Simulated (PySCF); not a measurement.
# Ce⁴³⁺, Ce⁴⁴⁺, Ce⁴⁵⁺: ionisation energies in even-tempered 18s12p4d4f

Wanted: the ionisation energy of cerium, up a ladder of methods.

Method: unrestricted determinants in a Gaussian basis, no spin-orbit coupling in the energies. Code: PySCF 2.14.0.

### 1 What is computed

* Element: cerium (Z = 58)
* Basis: an even-tempered Gaussian basis (18 s from 8.8 bohr⁻², ratio 2.5; 12 p from 11 bohr⁻², ratio 2.5; 4 d from 46 bohr⁻², ratio 2.7; 4 f from 69 bohr⁻², ratio 2.7)
* Hamiltonian: the spin-free X2C one-electron Hamiltonian (Gaussian nucleus)
* State 1: Ce⁴³⁺: [Ne] 3s2 3p3, high-spin 4S determinant
* State 2: Ce⁴⁴⁺: [Ne] 3s2 3p2, high-spin 3P determinant
* State 3: Ce⁴⁵⁺: [Ne] 3s2 3p1, 2P determinant
* Needed too, but not shown: Ce⁴⁶⁺ [Ne] 3s2 (1S)
* Methods: UHF, LDA, PBE, PBE0, r2SCAN, B97-3, BHandHLYP, MP2
* Core shells frozen in the correlated runs: outer shells: 1s2 (for Ce⁴³⁺)

The outer shells:

Ce43+ [Ne] 3s2 3p3
```
[Ne] core
3s [↑↓]
3p [↑ ][↑ ][↑ ]
```

Ce44+ [Ne] 3s2 3p2
```
[Ne] core
3s [↑↓]
3p [↑ ][↑ ][  ]
```

Ce45+ [Ne] 3s2 3p1
```
[Ne] core
3s [↑↓]
3p [↑ ][  ][  ]
```

The runs were made by one driver on top of PySCF. The scripts below sum up each run's settings (the driver also hands on starting orbitals that pick excited configurations, and frozen orbitals as a list rather than a count), and the logs come from the driver's own runs. The driver starts from symmetry-adapted Hartree-Fock orbitals, holds the occupation by maximum overlap and uses a logarithmic radial grid for functionals, so a plain start would take other cycles.

The integrals over 102 functions and the set-up took 0.24 s of CPU time.

### 2 Ce⁴³⁺: the ladder of methods

**UHF**

The input, input.py:

```python
from pyscf import gto, scf, dft, mp, cc
mol = gto.M(atom="Ce 0 0 0", charge=43, spin=3, symmetry="D2h",
            basis=gto.etbs([(0, 18, 8.8, 2.5), (1, 12, 11, 2.5), (2, 4, 46, 2.7), (3, 4, 69, 2.7)]),
            nucmod="G")
mf = scf.UHF(mol).sfx2c1e()
mf.irrep_nelec = {'Ag': (3, 3), 'B1u': (2, 1), 'B2u': (2, 1), 'B3u': (2, 1)}
mf.kernel()
```

Log:

```text
damping factor = 0
level_shift factor = 0
DIIS = <class 'pyscf.scf.diis.CDIIS'>
diis_start_cycle = 1
diis_space = 10
diis_damp = 0
SCF conv_tol = 1e-09
SCF conv_tol_grad = None
number electrons alpha = 9  beta = 6
cycle= 1 E= -7166.59395027686  delta_E= 2.73e-12  |g|= 4.45e-07  |ddm|= 7.38e-07
converged SCF energy = -7166.59395027686  <S^2> = 3.7500479  2S+1 = 4.000024
```

It used 3 s of CPU time after the integrals (shared host).

Orbital energies by shell (radii are means over both spins):

```csv
shell,electrons,mean orbital energy (eV),spread (eV),rms radius (bohr)
1s α,1,-43385.6,0,0.0280
1s β,1,-43368.9,0,0.0280
2s α,1,-9225.0,0,0.112
2s β,1,-9214.3,0,0.112
2p α,3,-8557.4,0,0.0998
2p β,3,-8537.3,0,0.0998
3s α,1,-3635.8,0,0.270
3s β,1,-3572.6,0,0.270
3p α,3,-3415.9,0,0.264
```

⟨S²⟩ = 3.750, ⟨L²⟩ = 0.00.

Spin-orbit constants on these orbitals (cm⁻¹; bare nucleus, screened nucleus, mean field): 3p 601500, 580800, 573300.

The p, d and f levels are scalar averages; spin-orbit coupling splits them strongly at this Z. Spin-orbit coupling is strong in this species (close to jj coupling), so the high-spin LS determinant is a model state, not a physical level.

**LDA**

input.py, as changed from the run before:

```diff
@@ -4,3 +4,3 @@
             nucmod="G")
-mf = scf.UHF(mol).sfx2c1e()
+mf = dft.UKS(mol, xc="LDA,VWN").sfx2c1e()
 mf.irrep_nelec = {'Ag': (3, 3), 'B1u': (2, 1), 'B2u': (2, 1), 'B3u': (2, 1)}
```

Log:

```text
damping factor = 0
level_shift factor = 0
DIIS = <class 'pyscf.scf.diis.CDIIS'>
diis_start_cycle = 1
diis_space = 10
diis_damp = 0
SCF conv_tol = 1e-09
SCF conv_tol_grad = None
number electrons alpha = 9  beta = 6
XC functionals = LDA,VWN
    P. A. M. Dirac.,  Math. Proc. Cambridge Philos. Soc. 26, 376 (1930)
    F. Bloch.,  Z. Phys. 57, 545 (1929)
    S. H. Vosko, L. Wilk, and M. Nusair.,  Can. J. Phys. 58, 1200 (1980)
cycle= 1 E= -7160.08256081309  delta_E= -0.0179  |g|= 0.0627  |ddm|= 0.0359
cycle= 2 E= -7160.08256779922  delta_E= -6.99e-06  |g|= 0.00417  |ddm|= 0.0007
cycle= 3 E= -7160.08256784816  delta_E= -4.89e-08  |g|= 8.36e-05  |ddm|= 6.63e-05
cycle= 4 E= -7160.08256784818  delta_E= -2.36e-11  |g|= 6.1e-07  |ddm|= 2.1e-06
converged SCF energy = -7160.08256784818  <S^2> = 3.7500073  2S+1 = 4.0000036
```

CPU time 0.36 s on a shared host, the integrals not counted.

**PBE**

input.py, as changed from the run before:

```diff
@@ -4,3 +4,3 @@
             nucmod="G")
-mf = dft.UKS(mol, xc="LDA,VWN").sfx2c1e()
+mf = dft.UKS(mol, xc="PBE").sfx2c1e()
 mf.irrep_nelec = {'Ag': (3, 3), 'B1u': (2, 1), 'B2u': (2, 1), 'B3u': (2, 1)}
```

Log:

```text
damping factor = 0
level_shift factor = 0
DIIS = <class 'pyscf.scf.diis.CDIIS'>
diis_start_cycle = 1
diis_space = 10
diis_damp = 0
SCF conv_tol = 1e-09
SCF conv_tol_grad = None
number electrons alpha = 9  beta = 6
XC functionals = PBE
    J. P. Perdew, K. Burke, and M. Ernzerhof.,  Phys. Rev. Lett. 77, 3865 (1996)
    J. P. Perdew, K. Burke, and M. Ernzerhof.,  Phys. Rev. Lett. 78, 1396 (1997)
    J. P. Perdew, K. Burke, and M. Ernzerhof.,  Phys. Rev. Lett. 77, 3865 (1996)
    J. P. Perdew, K. Burke, and M. Ernzerhof.,  Phys. Rev. Lett. 78, 1396 (1997)
cycle= 1 E= -7167.32932115565  delta_E= -0.0112  |g|= 0.0131  |ddm|= 0.0237
cycle= 2 E= -7167.32932149363  delta_E= -3.38e-07  |g|= 0.000446  |ddm|= 0.00048
cycle= 3 E= -7167.32932149408  delta_E= -4.5e-10  |g|= 2.32e-05  |ddm|= 5.75e-06
converged SCF energy = -7167.32932149408  <S^2> = 3.7500125  2S+1 = 4.0000063
```

It used 0.36 s of CPU time after the integrals (shared host).

**PBE0**

input.py, as changed from the run before:

```diff
@@ -4,3 +4,3 @@
             nucmod="G")
-mf = dft.UKS(mol, xc="PBE").sfx2c1e()
+mf = dft.UKS(mol, xc="PBE0").sfx2c1e()
 mf.irrep_nelec = {'Ag': (3, 3), 'B1u': (2, 1), 'B2u': (2, 1), 'B3u': (2, 1)}
```

Log:

```text
damping factor = 0
level_shift factor = 0
DIIS = <class 'pyscf.scf.diis.CDIIS'>
diis_start_cycle = 1
diis_space = 10
diis_damp = 0
SCF conv_tol = 1e-09
SCF conv_tol_grad = None
number electrons alpha = 9  beta = 6
XC functionals = PBE0
    C. Adamo and V. Barone.,  J. Chem. Phys. 110, 6158 (1999)
    M. Ernzerhof and G. E. Scuseria.,  J. Chem. Phys. 110, 5029 (1999)
cycle= 1 E= -7167.30448112256  delta_E= -0.00622  |g|= 0.0121  |ddm|= 0.0176
cycle= 2 E= -7167.30448135753  delta_E= -2.35e-07  |g|= 0.000265  |ddm|= 0.000362
cycle= 3 E= -7167.3044813577  delta_E= -1.76e-10  |g|= 1.69e-05  |ddm|= 5.37e-06
converged SCF energy = -7167.3044813577  <S^2> = 3.7500181  2S+1 = 4.000009
```

It used 0.64 s of CPU time after the integrals (shared host).

**r2SCAN**

input.py, as changed from the run before:

```diff
@@ -4,3 +4,3 @@
             nucmod="G")
-mf = dft.UKS(mol, xc="PBE0").sfx2c1e()
+mf = dft.UKS(mol, xc="R2SCAN").sfx2c1e()
 mf.irrep_nelec = {'Ag': (3, 3), 'B1u': (2, 1), 'B2u': (2, 1), 'B3u': (2, 1)}
```

Log:

```text
damping factor = 0
level_shift factor = 0
DIIS = <class 'pyscf.scf.diis.CDIIS'>
diis_start_cycle = 1
diis_space = 10
diis_damp = 0
SCF conv_tol = 1e-09
SCF conv_tol_grad = None
number electrons alpha = 9  beta = 6
XC functionals = R2SCAN
    J. W. Furness, A. D. Kaplan, J. Ning, J. P. Perdew, and J. Sun.,  J. Phys. Chem. Lett. 11, 8208-8215 (2020)
    J. W. Furness, A. D. Kaplan, J. Ning, J. P. Perdew, and J. Sun.,  J. Phys. Chem. Lett. 11, 9248-9248 (2020)
    J. W. Furness, A. D. Kaplan, J. Ning, J. P. Perdew, and J. Sun.,  J. Phys. Chem. Lett. 11, 8208-8215 (2020)
    J. W. Furness, A. D. Kaplan, J. Ning, J. P. Perdew, and J. Sun.,  J. Phys. Chem. Lett. 11, 9248-9248 (2020)
cycle= 1 E= -7167.55734784139  delta_E= -0.00582  |g|= 0.0122  |ddm|= 0.0242
cycle= 2 E= -7167.55734791873  delta_E= -7.73e-08  |g|= 0.000122  |ddm|= 0.000173
cycle= 3 E= -7167.55734791877  delta_E= -3.64e-11  |g|= 7.74e-06  |ddm|= 2.94e-06
converged SCF energy = -7167.55734791877  <S^2> = 3.7500292  2S+1 = 4.0000146
```

It used 0.78 s of CPU time after the integrals (shared host).

**B97-3**

input.py, as changed from the run before:

```diff
@@ -4,3 +4,3 @@
             nucmod="G")
-mf = dft.UKS(mol, xc="R2SCAN").sfx2c1e()
+mf = dft.UKS(mol, xc="HYB_GGA_XC_B97_3").sfx2c1e()
 mf.irrep_nelec = {'Ag': (3, 3), 'B1u': (2, 1), 'B2u': (2, 1), 'B3u': (2, 1)}
```

Log:

```text
damping factor = 0
level_shift factor = 0
DIIS = <class 'pyscf.scf.diis.CDIIS'>
diis_start_cycle = 1
diis_space = 10
diis_damp = 0
SCF conv_tol = 1e-09
SCF conv_tol_grad = None
number electrons alpha = 9  beta = 6
XC functionals = HYB_GGA_XC_B97_3
    T. W. Keal and D. J. Tozer.,  J. Chem. Phys. 123, 121103 (2005)
cycle= 1 E= -7167.19326992608  delta_E= -0.00547  |g|= 0.0374  |ddm|= 0.0155
cycle= 2 E= -7167.19327024335  delta_E= -3.17e-07  |g|= 0.000607  |ddm|= 0.000236
cycle= 3 E= -7167.19327024422  delta_E= -8.79e-10  |g|= 4.08e-05  |ddm|= 1.01e-05
cycle= 4 E= -7167.19327024423  delta_E= -6.37e-12  |g|= 1.97e-07  |ddm|= 6.31e-07
converged SCF energy = -7167.19327024423  <S^2> = 3.750022  2S+1 = 4.000011
```

It used 0.98 s of CPU time after the integrals (shared host).

**BHandHLYP**

input.py, as changed from the run before:

```diff
@@ -4,3 +4,3 @@
             nucmod="G")
-mf = dft.UKS(mol, xc="HYB_GGA_XC_B97_3").sfx2c1e()
+mf = dft.UKS(mol, xc="BHANDHLYP").sfx2c1e()
 mf.irrep_nelec = {'Ag': (3, 3), 'B1u': (2, 1), 'B2u': (2, 1), 'B3u': (2, 1)}
```

Log:

```text
damping factor = 0
level_shift factor = 0
DIIS = <class 'pyscf.scf.diis.CDIIS'>
diis_start_cycle = 1
diis_space = 10
diis_damp = 0
SCF conv_tol = 1e-09
SCF conv_tol_grad = None
number electrons alpha = 9  beta = 6
XC functionals = BHANDHLYP
    A. D. Becke.,  J. Chem. Phys. 98, 1372 (1993)
    Defined through Gaussian implementation.
cycle= 1 E= -7167.74443229056  delta_E= -0.00309  |g|= 0.0115  |ddm|= 0.0126
cycle= 2 E= -7167.74443254613  delta_E= -2.56e-07  |g|= 0.000156  |ddm|= 0.000323
cycle= 3 E= -7167.74443254621  delta_E= -8.19e-11  |g|= 6.39e-06  |ddm|= 6.75e-06
converged SCF energy = -7167.74443254621  <S^2> = 3.7500246  2S+1 = 4.0000123
```

CPU time 0.7 s on a shared host, the integrals not counted.

**MP2 (outer shells)**

input.py, as changed from the run before:

```diff
@@ -4,4 +4,5 @@
             nucmod="G")
-mf = dft.UKS(mol, xc="BHANDHLYP").sfx2c1e()
+mf = scf.UHF(mol).sfx2c1e()
 mf.irrep_nelec = {'Ag': (3, 3), 'B1u': (2, 1), 'B2u': (2, 1), 'B3u': (2, 1)}
 mf.kernel()
+mp.UMP2(mf, frozen=1).kernel()
```

The driver printed no log here.

It used 0.66 s of CPU time after the integrals (shared host).

With 13 electrons correlated, the MP2 correlation energy is -0.52454 hartree (-0.14483 same spin, -0.37971 opposite spin); the SCS form gives -0.50393. Largest pairs of shells: 2p-2p -0.2003, 3s-3p -0.0919, 2p-3p -0.0680, 2s-2p -0.0590, 2p-3s -0.0396.

Radial density 4πr²ρ of Ce⁴³⁺ at UHF, without picture-change correction:

```csv
r (bohr),density,spin density
0.000507,1.47,0.000
0.000852,3.28,0.000
0.00143,7.17,0.001
0.00241,15.0,0.002
0.00405,29.4,0.010
0.00682,50.9,0.053
0.0115,72.1,0.263
0.0193,75.3,1.131
0.0325,63.8,3.551
0.0546,81.1,5.772
0.0918,80.0,1.172
0.154,29.9,5.713
0.260,25.0,14.214
0.437,2.65,1.542
0.735,0.00761,0.004
```

### 3 Ce⁴⁴⁺: the ladder of methods

**UHF**

The input, input.py:

```python
from pyscf import gto, scf, dft, mp, cc
mol = gto.M(atom="Ce 0 0 0", charge=44, spin=2, symmetry="D2h",
            basis=gto.etbs([(0, 18, 8.8, 2.5), (1, 12, 11, 2.5), (2, 4, 46, 2.7), (3, 4, 69, 2.7)]),
            nucmod="G")
mf = scf.UHF(mol).sfx2c1e()
mf.irrep_nelec = {'Ag': (3, 3), 'B1u': (2, 1), 'B2u': (2, 1), 'B3u': (1, 1)}
mf.kernel()
```

Log:

```text
damping factor = 0
level_shift factor = 0
DIIS = <class 'pyscf.scf.diis.CDIIS'>
diis_start_cycle = 1
diis_space = 10
diis_damp = 0
SCF conv_tol = 1e-09
SCF conv_tol_grad = None
number electrons alpha = 8  beta = 6
cycle= 1 E= -7041.09312407269  delta_E= -0.00714  |g|= 0.0631  |ddm|= 0.0306
cycle= 2 E= -7041.09327940824  delta_E= -0.000155  |g|= 0.0102  |ddm|= 0.00448
cycle= 3 E= -7041.09328353141  delta_E= -4.12e-06  |g|= 9.51e-05  |ddm|= 0.000848
cycle= 4 E= -7041.09328353159  delta_E= -1.82e-10  |g|= 6e-06  |ddm|= 4.84e-06
converged SCF energy = -7041.09328353159  <S^2> = 2.000572  2S+1 = 3.0003813
```

It used 3.3 s of CPU time after the integrals (shared host).

Orbital energies by shell (radii are means over both spins):

```csv
shell,electrons,mean orbital energy (eV),spread (eV),rms radius (bohr)
1s α,1,-43527.4,0,0.0280
1s β,1,-43516.1,0,0.0280
2s α,1,-9346.7,0,0.112
2s β,1,-9339.5,0,0.112
2p α,3,-8679.6,6.523,0.0997
2p β,3,-8666.0,8.159,0.0997
3s α,1,-3712.2,0,0.269
3s β,1,-3669.8,0,0.269
3p α,2,-3505.1,0,0.263
```

⟨S²⟩ = 2.001, ⟨L²⟩ = 2.00.

Spin-orbit constants on these orbitals (cm⁻¹; bare nucleus, screened nucleus, mean field): 3p 610000, 589000, 581600. To first order in LS coupling the lowest level has J = 0 and lies 72.1 eV below the centre of the term.

Spin-orbit coupling is strong in this species (close to jj coupling), so the high-spin LS determinant is a model state, not a physical level.

**LDA**

input.py, as changed from the run before:

```diff
@@ -4,3 +4,3 @@
             nucmod="G")
-mf = scf.UHF(mol).sfx2c1e()
+mf = dft.UKS(mol, xc="LDA,VWN").sfx2c1e()
 mf.irrep_nelec = {'Ag': (3, 3), 'B1u': (2, 1), 'B2u': (2, 1), 'B3u': (1, 1)}
```

Log:

```text
damping factor = 0
level_shift factor = 0
DIIS = <class 'pyscf.scf.diis.CDIIS'>
diis_start_cycle = 1
diis_space = 10
diis_damp = 0
SCF conv_tol = 1e-09
SCF conv_tol_grad = None
number electrons alpha = 8  beta = 6
XC functionals = LDA,VWN
    P. A. M. Dirac.,  Math. Proc. Cambridge Philos. Soc. 26, 376 (1930)
    F. Bloch.,  Z. Phys. 57, 545 (1929)
    S. H. Vosko, L. Wilk, and M. Nusair.,  Can. J. Phys. 58, 1200 (1980)
cycle= 1 E= -7034.57580526185  delta_E= -0.0195  |g|= 0.0637  |ddm|= 0.0334
cycle= 2 E= -7034.57581438519  delta_E= -9.12e-06  |g|= 0.0042  |ddm|= 0.000869
cycle= 3 E= -7034.5758144351  delta_E= -4.99e-08  |g|= 8.59e-05  |ddm|= 6.67e-05
cycle= 4 E= -7034.57581443513  delta_E= -2.55e-11  |g|= 1.22e-06  |ddm|= 1.94e-06
converged SCF energy = -7034.57581443513  <S^2> = 2.0000792  2S+1 = 3.0000528
```

It used 0.38 s of CPU time after the integrals (shared host).

**PBE**

input.py, as changed from the run before:

```diff
@@ -4,3 +4,3 @@
             nucmod="G")
-mf = dft.UKS(mol, xc="LDA,VWN").sfx2c1e()
+mf = dft.UKS(mol, xc="PBE").sfx2c1e()
 mf.irrep_nelec = {'Ag': (3, 3), 'B1u': (2, 1), 'B2u': (2, 1), 'B3u': (1, 1)}
```

Log:

```text
damping factor = 0
level_shift factor = 0
DIIS = <class 'pyscf.scf.diis.CDIIS'>
diis_start_cycle = 1
diis_space = 10
diis_damp = 0
SCF conv_tol = 1e-09
SCF conv_tol_grad = None
number electrons alpha = 8  beta = 6
XC functionals = PBE
    J. P. Perdew, K. Burke, and M. Ernzerhof.,  Phys. Rev. Lett. 77, 3865 (1996)
    J. P. Perdew, K. Burke, and M. Ernzerhof.,  Phys. Rev. Lett. 78, 1396 (1997)
    J. P. Perdew, K. Burke, and M. Ernzerhof.,  Phys. Rev. Lett. 77, 3865 (1996)
    J. P. Perdew, K. Burke, and M. Ernzerhof.,  Phys. Rev. Lett. 78, 1396 (1997)
cycle= 1 E= -7041.79885288483  delta_E= -0.0137  |g|= 0.0209  |ddm|= 0.0281
cycle= 2 E= -7041.79885647973  delta_E= -3.59e-06  |g|= 0.000801  |ddm|= 0.00079
cycle= 3 E= -7041.79885648572  delta_E= -5.99e-09  |g|= 5.05e-05  |ddm|= 3.05e-05
cycle= 4 E= -7041.79885648573  delta_E= -1.18e-11  |g|= 1.78e-06  |ddm|= 1.31e-06
converged SCF energy = -7041.79885648573  <S^2> = 2.0001461  2S+1 = 3.0000974
```

It used 0.45 s of CPU time after the integrals (shared host).

**PBE0**

input.py, as changed from the run before:

```diff
@@ -4,3 +4,3 @@
             nucmod="G")
-mf = dft.UKS(mol, xc="PBE").sfx2c1e()
+mf = dft.UKS(mol, xc="PBE0").sfx2c1e()
 mf.irrep_nelec = {'Ag': (3, 3), 'B1u': (2, 1), 'B2u': (2, 1), 'B3u': (1, 1)}
```

Log:

```text
damping factor = 0
level_shift factor = 0
DIIS = <class 'pyscf.scf.diis.CDIIS'>
diis_start_cycle = 1
diis_space = 10
diis_damp = 0
SCF conv_tol = 1e-09
SCF conv_tol_grad = None
number electrons alpha = 8  beta = 6
XC functionals = PBE0
    C. Adamo and V. Barone.,  J. Chem. Phys. 110, 6158 (1999)
    M. Ernzerhof and G. E. Scuseria.,  J. Chem. Phys. 110, 5029 (1999)
cycle= 1 E= -7041.7677543795  delta_E= -0.0094  |g|= 0.0249  |ddm|= 0.0262
cycle= 2 E= -7041.7677683609  delta_E= -1.4e-05  |g|= 0.00159  |ddm|= 0.00149
cycle= 3 E= -7041.76776843401  delta_E= -7.31e-08  |g|= 5.95e-05  |ddm|= 0.000113
cycle= 4 E= -7041.76776843406  delta_E= -4.82e-11  |g|= 2.48e-06  |ddm|= 2.99e-06
converged SCF energy = -7041.76776843406  <S^2> = 2.0002257  2S+1 = 3.0001505
```

CPU time 1.2 s on a shared host, the integrals not counted.

**r2SCAN**

input.py, as changed from the run before:

```diff
@@ -4,3 +4,3 @@
             nucmod="G")
-mf = dft.UKS(mol, xc="PBE0").sfx2c1e()
+mf = dft.UKS(mol, xc="R2SCAN").sfx2c1e()
 mf.irrep_nelec = {'Ag': (3, 3), 'B1u': (2, 1), 'B2u': (2, 1), 'B3u': (1, 1)}
```

Log:

```text
damping factor = 0
level_shift factor = 0
DIIS = <class 'pyscf.scf.diis.CDIIS'>
diis_start_cycle = 1
diis_space = 10
diis_damp = 0
SCF conv_tol = 1e-09
SCF conv_tol_grad = None
number electrons alpha = 8  beta = 6
XC functionals = R2SCAN
    J. W. Furness, A. D. Kaplan, J. Ning, J. P. Perdew, and J. Sun.,  J. Phys. Chem. Lett. 11, 8208-8215 (2020)
    J. W. Furness, A. D. Kaplan, J. Ning, J. P. Perdew, and J. Sun.,  J. Phys. Chem. Lett. 11, 9248-9248 (2020)
    J. W. Furness, A. D. Kaplan, J. Ning, J. P. Perdew, and J. Sun.,  J. Phys. Chem. Lett. 11, 8208-8215 (2020)
    J. W. Furness, A. D. Kaplan, J. Ning, J. P. Perdew, and J. Sun.,  J. Phys. Chem. Lett. 11, 9248-9248 (2020)
cycle= 1 E= -7041.9854652451  delta_E= -0.0102  |g|= 0.0337  |ddm|= 0.034
cycle= 2 E= -7041.98548575785  delta_E= -2.05e-05  |g|= 0.00225  |ddm|= 0.0018
cycle= 3 E= -7041.98548586377  delta_E= -1.06e-07  |g|= 3.78e-05  |ddm|= 0.000138
cycle= 4 E= -7041.98548586378  delta_E= -1.09e-11  |g|= 1.88e-06  |ddm|= 1.81e-06
converged SCF energy = -7041.98548586378  <S^2> = 2.0003468  2S+1 = 3.0002312
```

CPU time 1.3 s on a shared host, the integrals not counted.

**B97-3**

input.py, as changed from the run before:

```diff
@@ -4,3 +4,3 @@
             nucmod="G")
-mf = dft.UKS(mol, xc="R2SCAN").sfx2c1e()
+mf = dft.UKS(mol, xc="HYB_GGA_XC_B97_3").sfx2c1e()
 mf.irrep_nelec = {'Ag': (3, 3), 'B1u': (2, 1), 'B2u': (2, 1), 'B3u': (1, 1)}
```

Log:

```text
damping factor = 0
level_shift factor = 0
DIIS = <class 'pyscf.scf.diis.CDIIS'>
diis_start_cycle = 1
diis_space = 10
diis_damp = 0
SCF conv_tol = 1e-09
SCF conv_tol_grad = None
number electrons alpha = 8  beta = 6
XC functionals = HYB_GGA_XC_B97_3
    T. W. Keal and D. J. Tozer.,  J. Chem. Phys. 123, 121103 (2005)
cycle= 1 E= -7041.66740001096  delta_E= -0.00863  |g|= 0.0429  |ddm|= 0.0266
cycle= 2 E= -7041.66741381864  delta_E= -1.38e-05  |g|= 0.00164  |ddm|= 0.00146
cycle= 3 E= -7041.6674138903  delta_E= -7.17e-08  |g|= 0.000103  |ddm|= 0.000108
cycle= 4 E= -7041.66741389055  delta_E= -2.46e-10  |g|= 5.29e-06  |ddm|= 6.43e-06
converged SCF energy = -7041.66741389055  <S^2> = 2.0002275  2S+1 = 3.0001516
```

It used 0.87 s of CPU time after the integrals (shared host).

**BHandHLYP**

input.py, as changed from the run before:

```diff
@@ -4,3 +4,3 @@
             nucmod="G")
-mf = dft.UKS(mol, xc="HYB_GGA_XC_B97_3").sfx2c1e()
+mf = dft.UKS(mol, xc="BHANDHLYP").sfx2c1e()
 mf.irrep_nelec = {'Ag': (3, 3), 'B1u': (2, 1), 'B2u': (2, 1), 'B3u': (1, 1)}
```

Log:

```text
damping factor = 0
level_shift factor = 0
DIIS = <class 'pyscf.scf.diis.CDIIS'>
diis_start_cycle = 1
diis_space = 10
diis_damp = 0
SCF conv_tol = 1e-09
SCF conv_tol_grad = None
number electrons alpha = 8  beta = 6
XC functionals = BHANDHLYP
    A. D. Becke.,  J. Chem. Phys. 98, 1372 (1993)
    Defined through Gaussian implementation.
cycle= 1 E= -7042.20046378513  delta_E= -0.00715  |g|= 0.0335  |ddm|= 0.0265
cycle= 2 E= -7042.20050083661  delta_E= -3.71e-05  |g|= 0.00332  |ddm|= 0.00235
cycle= 3 E= -7042.20050124042  delta_E= -4.04e-07  |g|= 5.16e-05  |ddm|= 0.000266
cycle= 4 E= -7042.20050124051  delta_E= -8.09e-11  |g|= 2.73e-07  |ddm|= 3.81e-06
converged SCF energy = -7042.20050124051  <S^2> = 2.0003153  2S+1 = 3.0002102
```

CPU time 0.87 s on a shared host, the integrals not counted.

**MP2 (outer shells)**

input.py, as changed from the run before:

```diff
@@ -4,4 +4,5 @@
             nucmod="G")
-mf = dft.UKS(mol, xc="BHANDHLYP").sfx2c1e()
+mf = scf.UHF(mol).sfx2c1e()
 mf.irrep_nelec = {'Ag': (3, 3), 'B1u': (2, 1), 'B2u': (2, 1), 'B3u': (1, 1)}
 mf.kernel()
+mp.UMP2(mf, frozen=1).kernel()
```

The driver printed no log here.

CPU time 0.66 s on a shared host, the integrals not counted.

With 12 electrons correlated, the MP2 correlation energy is -0.50600 hartree (-0.12859 same spin, -0.37742 opposite spin); the SCS form gives -0.49576. Largest pairs of shells: 2p-2p -0.2064, 3s-3p -0.0700, 2s-2p -0.0603, 2p-3p -0.0473, 2p-3s -0.0465.

Radial density 4πr²ρ of Ce⁴⁴⁺ at UHF, without picture-change correction:

```csv
r (bohr),density,spin density
0.000507,1.47,0.000
0.000852,3.29,0.000
0.00143,7.18,0.000
0.00241,15.1,0.002
0.00405,29.4,0.007
0.00682,51.0,0.036
0.0115,72.1,0.178
0.0193,75.0,0.766
0.0325,62.7,2.402
0.0546,79.4,3.892
0.0918,79.7,0.774
0.154,28.0,3.907
0.260,20.3,9.484
0.437,2.04,0.983
0.735,0.00595,0.002
```

(Continued in part 2 of 2.)
